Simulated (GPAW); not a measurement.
Runs of GPAW 26.7.0 on AgAu3. It takes space group Pm-3m (No. 221, cubic). Conventional cell: a = 4.122 Å, b = 4.122 Å, c = 4.122 Å, α = 90.00°, β = 90.00°, γ = 90.00°. Around Au (site symmetry 4/mmm) lie 8 Au at 2.91 Å and 4 Ag at 2.91 Å. Ag (site symmetry m-3m) has 12 Au at 2.91 Å as nearest neighbours. The cell comes from a database or a generator and needn't be the stable form of this composition.

```tsv
level	gap on the mesh (eV)	pressure (GPa)	relaxed volume (Å³/atom)
PBEsol+D3(BJ)	none	-0.2	(b)
PBEsol	none	0.0	17.06
PBEsol+D3	none	-0.1	16.56
PBEsol+D3(BJ)+ATM	none	-0.1	16.63
PBEsol+D4	none	-0.1	(a)
```

Alike in all rows: task relaxation of cell and atoms; potentials or basis PAW data sets generated in the run's folder for this functional, pw; no spin polarisation; cell relaxed; k mesh 7 × 7 × 7; cutoff (eV) 600; smearing fermi-dirac 0.05 eV.

Task: Fill in the values left out.

Result: (a) 16.72; (b) 16.48.

Caveats: with this Au data set, volumes or pressures lay over 1.5 % or 2 GPa off other programs in two to four cells of ten; the real-space grid changes only in steps as the cell moves; pairwise dispersion overbinds metals, which lowers pressure and volume (some runs).

A k mesh can miss the band edges, and the runs leave out spin-orbit coupling on Ag, Au.

A gap of «none» marks a metal or a gap under the smearing width.

Time and hardware: 5 timed runs behind this (inputs of 4 atoms) took 2.8 to 3 min of wall time each (median 2.9 min), on one thread of Arm Neoverse V1. Of these: PBEsol+D4 cell relaxation, 2.8 min; PBEsol cell relaxation, 2.8 min; PBEsol+D3(BJ) cell relaxation, 3 min; PBEsol+D3 cell relaxation, 3 min. This isn't a like-for-like benchmark. The hosts were shared with other jobs, which can slow a run.
